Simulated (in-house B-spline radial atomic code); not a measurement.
**Es¹⁷⁺: ionisation energy by several methods**

How far do functionals differ on the ionisation energy of Es¹⁷⁺? Each run solves Es¹⁷⁺ and then the next ion ([Xe] 4f14 5d10 5f1 6s2).

Method: Dirac-Coulomb, several functionals; spherical all-electron atom at the radial basis limit. Code: in-house B-spline radial atomic code version 1.

## (1) What is computed

```
element       : einsteinium (Z = 99)
charge        : +17
electrons     : 82
configuration : [Xe] 4f14 5d10 5f2 6s2
nucleus       : Fermi, rms radius 5.850 fm
```

The outer shells:

[Xe] 4f14 5d10 5f2 6s2
```
[Xe] core
4f [↑↓][↑↓][↑↓][↑↓][↑↓][↑↓][↑↓]
5d [↑↓][↑↓][↑↓][↑↓][↑↓]
5f [↑ ][↑ ][  ][  ][  ][  ][  ]
6s [↑↓]
```

The boxes only draw the filling; these runs are spin-restricted and spherical.

## (2) PBEsol, a GGA

The run's settings:

```ini
Z = 99
electrons = 82.0
configuration = [Xe] 4f14 5d10 5f2 6s2
hamiltonian = dirac
method = pbesol
spin_polarised = False
nucleus = fermi
rms_radius = 5.850476623640732
mass_number = 252
atomic_mass = 252.082979173
speed_of_light = 137.035999084
```

The program writes no log. Results of the run, from its result record (rounded, main fields):

```text
status: converged
scf [iteration, energy, orbital gradient]:
  - [1, -33836.7643443, 2.61]
  - [2, -33866.3942068, 0.833]
  - [3, -33874.227373, 0.222]
  - [4, -33874.6624431, 0.0704]
  - [5, -33874.6971892, 0.0241]
  - [6, -33874.7021386, 0.00779]
  - [7, -33874.7026806, 9.6e-05]
  - [8, -33874.7026806, 3.87e-06]
  - [9, -33874.7026806, 1.29e-07]
energy [hartree]: {"total": -33874.7026806, "kinetic": 43311.6947762, "nuclear": -88077.4002182, "coulomb": 11418.838638, "xc": -527.83587671}
breit [hartree]: {"gaunt": 55.13618, "retardation": -5.75893, "frequency_dependence": -1.420221}
qed [hartree]: {"self_energy": 47.05793, "uehling": -13.23445, "wichmann_kroll": 0.7608667}
recoil [hartree]: 0.04022631
total_with_corrections [hartree]: -33792.1210806
orbitals [hartree, bohr; first row names the columns]:
  - ["name", "occ", "eps", "<r>", "<r^2>", "<1/r>", "r_max", "density_at_nucleus", "small_component", "breit_shift", "self_energy", "hyperfine_A/g_I (MHz)"]
  - ["1s1/2", 2.0, -5104.3587, 0.012207, 0.00021168, 140.5, 0.0070685, 3781100.0, 0.15131, 24.369, 17.477, 654510000.0]
  - ["2s1/2", 2.0, -991.4178, 0.05033, 0.0030771, 36.17, 0.043267, 695470.0, 0.036229, 3.4635, 3.0655, 110620000.0]
  - ["2p1/2", 2.0, -960.37852, 0.040255, 0.0020778, 36.229, 0.030134, 96447.0, 0.036504, 5.5141, 0.55587, 38588000.0]
  - ["2p3/2", 4.0, -756.57272, 0.051487, 0.0032341, 24.821, 0.040024, "-", 0.029837, 3.2839, 0.40126, 2054200.0]
  - ["3s1/2", 2.0, -265.6363, 0.13152, 0.019971, 13.04, 0.12267, 168340.0, 0.012573, 0.84803, 0.73115, 26418000.0]
  - ["3p1/2", 2.0, -251.11869, 0.12289, 0.017765, 12.97, 0.1129, 26344.0, 0.012564, 1.2673, 0.16178, 9546400.0]
  - ["3p3/2", 4.0, -203.25438, 0.14297, 0.023791, 9.9403, 0.13235, "-", 0.010593, 0.77482, 0.11594, 507590.0]
  - ["3d3/2", 4.0, -180.29255, 0.12272, 0.017678, 9.8445, 0.10114, "-", 0.01049, 0.6928, 0.0012208, 269950.0]
  - ["3d5/2", 6.0, -171.02196, 0.12851, 0.019258, 9.2837, 0.10619, "-", 0.010022, 0.5398, 0.020664, 98689.0]
  - ["4s1/2", 2.0, -79.81685, 0.28367, 0.091022, 5.6049, 0.27185, 47358.0, 0.0047084, 0.24702, 0.20431, 7406400.0]
  - ["4p1/2", 2.0, -73.061347, 0.28054, 0.089772, 5.5022, 0.26691, 7434.4, 0.0046146, 0.35076, 0.043941, 2635100.0]
  - ["4p3/2", 4.0, -60.081413, 0.31885, 0.11549, 4.4626, 0.30369, "-", 0.0038554, 0.20723, 0.031222, 138720.0]
  - ["4d3/2", 4.0, -49.373358, 0.31257, 0.11252, 4.2919, 0.29025, "-", 0.0036419, 0.16999, 0.00099499, 68822.0]
  - ["4d5/2", 6.0, -47.050902, 0.32356, 0.12033, 4.0941, 0.30045, "-", 0.0034668, 0.13057, 0.0057037, 24994.0]
  - ["5s1/2", 2.0, -27.759207, 0.57144, 0.36479, 2.5746, 0.55144, 13344.0, 0.0016688, 0.071572, 0.057461, 2084900.0]
  - ["5p1/2", 2.0, -24.942372, 0.58661, 0.38589, 2.4724, 0.56199, 2017.2, 0.0015754, 0.095192, 0.011809, 710810.0]
  - ["5p3/2", 4.0, -21.45032, 0.65902, 0.48605, 2.0908, 0.63238, "-", 0.0013137, 0.055375, 0.0084188, 37541.0]
  - ["4f5/2", 6.0, -32.960697, 0.30613, 0.10888, 3.8578, 0.25076, "-", 0.0031295, 0.091209, -0.0011352, 13082.0]
  - ["4f7/2", 8.0, -32.316637, 0.31135, 0.11246, 3.7838, 0.25512, "-", 0.0030576, 0.072877, 0.00093562, 6889.6]
  - ["5d3/2", 4.0, -17.220093, 0.70443, 0.55932, 1.9089, 0.66423, "-", 0.0011335, 0.039704, 0.00027847, 16636.0]
  - ["5d5/2", 6.0, -16.661148, 0.72559, 0.59295, 1.8382, 0.68481, "-", 0.0010805, 0.030306, 0.0014083, 6055.1]
  - ["5f5/2", 0.85714, -11.691627, 0.8313, 0.78697, 1.5449, 0.75755, "-", 0.00079959, 0.015712, -0.00020915, 2453.3]
  - ["5f7/2", 1.1429, -11.572556, 0.84142, 0.80578, 1.523, 0.76768, "-", 0.00078365, 0.012061, 0.00017889, 1297.0]
  - ["6s1/2", 2.0, -12.750736, 1.0744, 1.2785, 1.3002, 1.0587, 4150.6, 0.0006271, 0.022325, 0.017864, 648350.0]
sum_r [bohr^k]: {"-1": 889.9408, "1": 28.6235, "2": 17.32224}
density_at_nucleus [bohr^-3]: 9684042.0
radius_at_0.001 [bohr]: 2.072
radius_enclosing [bohr]: {"0.5": 0.2632, "0.9": 0.7736, "0.99": 1.281}
slater [hartree]:
  F0(5f5/2,5f5/2): 1.08
  F2(5f5/2,5f5/2): 0.56329
  F4(5f5/2,5f5/2): 0.38092
  F0(5f5/2,5f7/2): 1.0734
  F2(5f5/2,5f7/2): 0.56005
  F4(5f5/2,5f7/2): 0.37877
  G2(5f5/2,5f7/2): 0.55888
  G4(5f5/2,5f7/2): 0.3781
  G6(5f5/2,5f7/2): 0.28315
  F0(5f5/2,6s1/2): 0.91931
  G3(5f5/2,6s1/2): 0.2316
  F0(5f7/2,5f7/2): 1.067
  F2(5f7/2,5f7/2): 0.55709
  F4(5f7/2,5f7/2): 0.37689
  F6(5f7/2,5f7/2): 0.28227
  F0(5f7/2,6s1/2): 0.91588
  G3(5f7/2,6s1/2): 0.23751
  F0(6s1/2,6s1/2): 0.83382
ionisation_energy [hartree]: 12.1116754
ionisation_energy_with_corrections [hartree]: 12.1167805
```

It took 2.3 s on 1 thread, shared host.

The run also solves the next ion with the same method; the record keeps the difference, ionisation_energy. radius_at_0.001 is where the density falls to 0.001 electrons per bohr³.

Radial density 4πr²n(r) and radial functions P(r) = rR(r):

```tsv
r (bohr)	4πr²n	5f7/2	6s1/2
0.00133	48.15	0.0000	0.1276
0.00202	75.18	0.0000	0.1552
0.00306	108.9	0.0000	0.1781
0.00466	142.5	0.0000	0.1850
0.00708	160.4	0.0001	0.1568
0.0108	152.2	0.0003	0.0705
0.0163	139.2	0.0015	-0.0753
0.0248	163.6	0.0062	-0.2334
0.0377	195.2	0.0244	-0.2509
0.0573	165.5	0.0833	0.0179
0.0871	178.9	0.2348	0.3622
0.132	170.7	0.4995	0.1448
0.201	125.8	0.7002	-0.4863
0.306	128.5	0.3920	-0.0726
0.464	54.39	-0.5158	0.7433
0.705	39.43	-1.2131	-0.2577
1.07	11.08	-0.9324	-1.2193
1.63	0.7558	-0.2638	-0.5072
2.47	0.003670	-0.0191	-0.0382
3.76	1.464e-07	-0.0001	-0.0002
```

On the record's full grid the radial density has clear maxima near r = 0.0071, 0.038, 0.11, 0.25 bohr.

X-ray form factor of the spherical density:

```tsv
sinθ/λ (1/Å)	f (electrons)
0	82.000
0.1	80.746
0.2	77.234
0.3	72.117
0.4	66.206
0.6	54.657
0.8	45.505
1	38.767
1.4	29.340
1.8	22.588
2.5	15.689
4	10.095
6	5.785
```

## (3) relativistic LDA

The settings differ from step 2 so:

```diff
@@ -4,3 +4,3 @@
 hamiltonian = dirac
-method = pbesol
+method = lda_x_rel,vwn
 spin_polarised = False
```

Main fields:

```text
status: converged
iterations: 9
energy [hartree]: {"total": -33776.7372675, "kinetic": 42958.8692389, "nuclear": -87702.8988531, "coulomb": 11396.1067824, "xc": -428.814435616}
qed [hartree]: {"self_energy": 46.52376, "uehling": -13.05162, "wichmann_kroll": 0.7517069}
recoil [hartree]: 0.04024737
orbitals [hartree, bohr; first row names the columns]:
  - ["name", "occ", "eps", "<r>"]
  - ["1s1/2", 2.0, -5064.0111, 0.012273]
  - ["2s1/2", 2.0, -984.40282, 0.050584]
  - ["2p1/2", 2.0, -953.62293, 0.040487]
  - ["2p3/2", 4.0, -753.19756, 0.05165]
  - ["3s1/2", 2.0, -264.05297, 0.13206]
  - ["3p1/2", 2.0, -249.69105, 0.12339]
  - ["3p3/2", 4.0, -202.54599, 0.14334]
  - ["3d3/2", 4.0, -179.90624, 0.12296]
  - ["3d5/2", 6.0, -170.71064, 0.12873]
  - ["4s1/2", 2.0, -79.398787, 0.28468]
  - ["4p1/2", 2.0, -72.713065, 0.28149]
  - ["4p3/2", 4.0, -59.909695, 0.31965]
  - ["4d3/2", 4.0, -49.31292, 0.31305]
  - ["4d5/2", 6.0, -47.00699, 0.32402]
  - ["5s1/2", 2.0, -27.672262, 0.5727]
  - ["5p1/2", 2.0, -24.877568, 0.58774]
  - ["5p3/2", 4.0, -21.41361, 0.66]
  - ["4f5/2", 6.0, -32.993818, 0.30625]
  - ["4f7/2", 8.0, -32.351302, 0.31146]
  - ["5d3/2", 4.0, -17.215924, 0.70496]
  - ["5d5/2", 6.0, -16.65833, 0.72622]
  - ["5f5/2", 0.85714, -11.709463, 0.83173]
  - ["5f7/2", 1.1429, -11.590468, 0.84191]
  - ["6s1/2", 2.0, -12.74772, 1.0771]
sum_r [bohr^k]: {"-1": 886.1532, "1": 28.66563, "2": 17.3722}
ionisation_energy [hartree]: 12.1298589
```

Run time: 1.9 s. Hardware: 1 thread, shared host.

## (4) The ladder

| method | rung | total energy (hartree) | ΔSCF (eV) | −ε highest (eV) | ΔSCF less tabulated (eV) |
| --- | --- | --- | --- | --- | --- |
| relativistic LDA | LDA | -33776.7373 | 330.07 | 315.39 (5f7/2) | -11.93 |
| PBEsol | GGA | -33874.7027 | 329.58 | 314.91 (5f7/2) | -12.42 |

Against the tabulated ionisation energy, 342 ± 17 eV (tabulated theoretical; NIST Atomic Spectra Database), the best here is relativistic LDA (-11.93 eV) and the worst PBEsol (-12.42 eV, or 3.6 %). The table's own uncertainty is as large as these misses, so the order means little. All methods miss on the same side by much the same amount, which points to something that they share. Open shells are averaged (over orientations, and over spins where the run is restricted), while tables refer to the lowest levels. For the semilocal functionals minus the highest level recovers only 96 % of their own ΔSCF value, a mark of self-interaction.

Members of this set that are not shown: 2 used exact exchange with fractional occupations of an open shell, which is unsound here.

Cost against accuracy (CPU time on one thread of a shared host; * marks runs that also wrote radial tables):

| method | CPU time | miss (eV) |
| --- | --- | --- |
| relativistic LDA | 1.9 s | -11.93 |
| PBEsol* | 2.3 s | -12.42 |
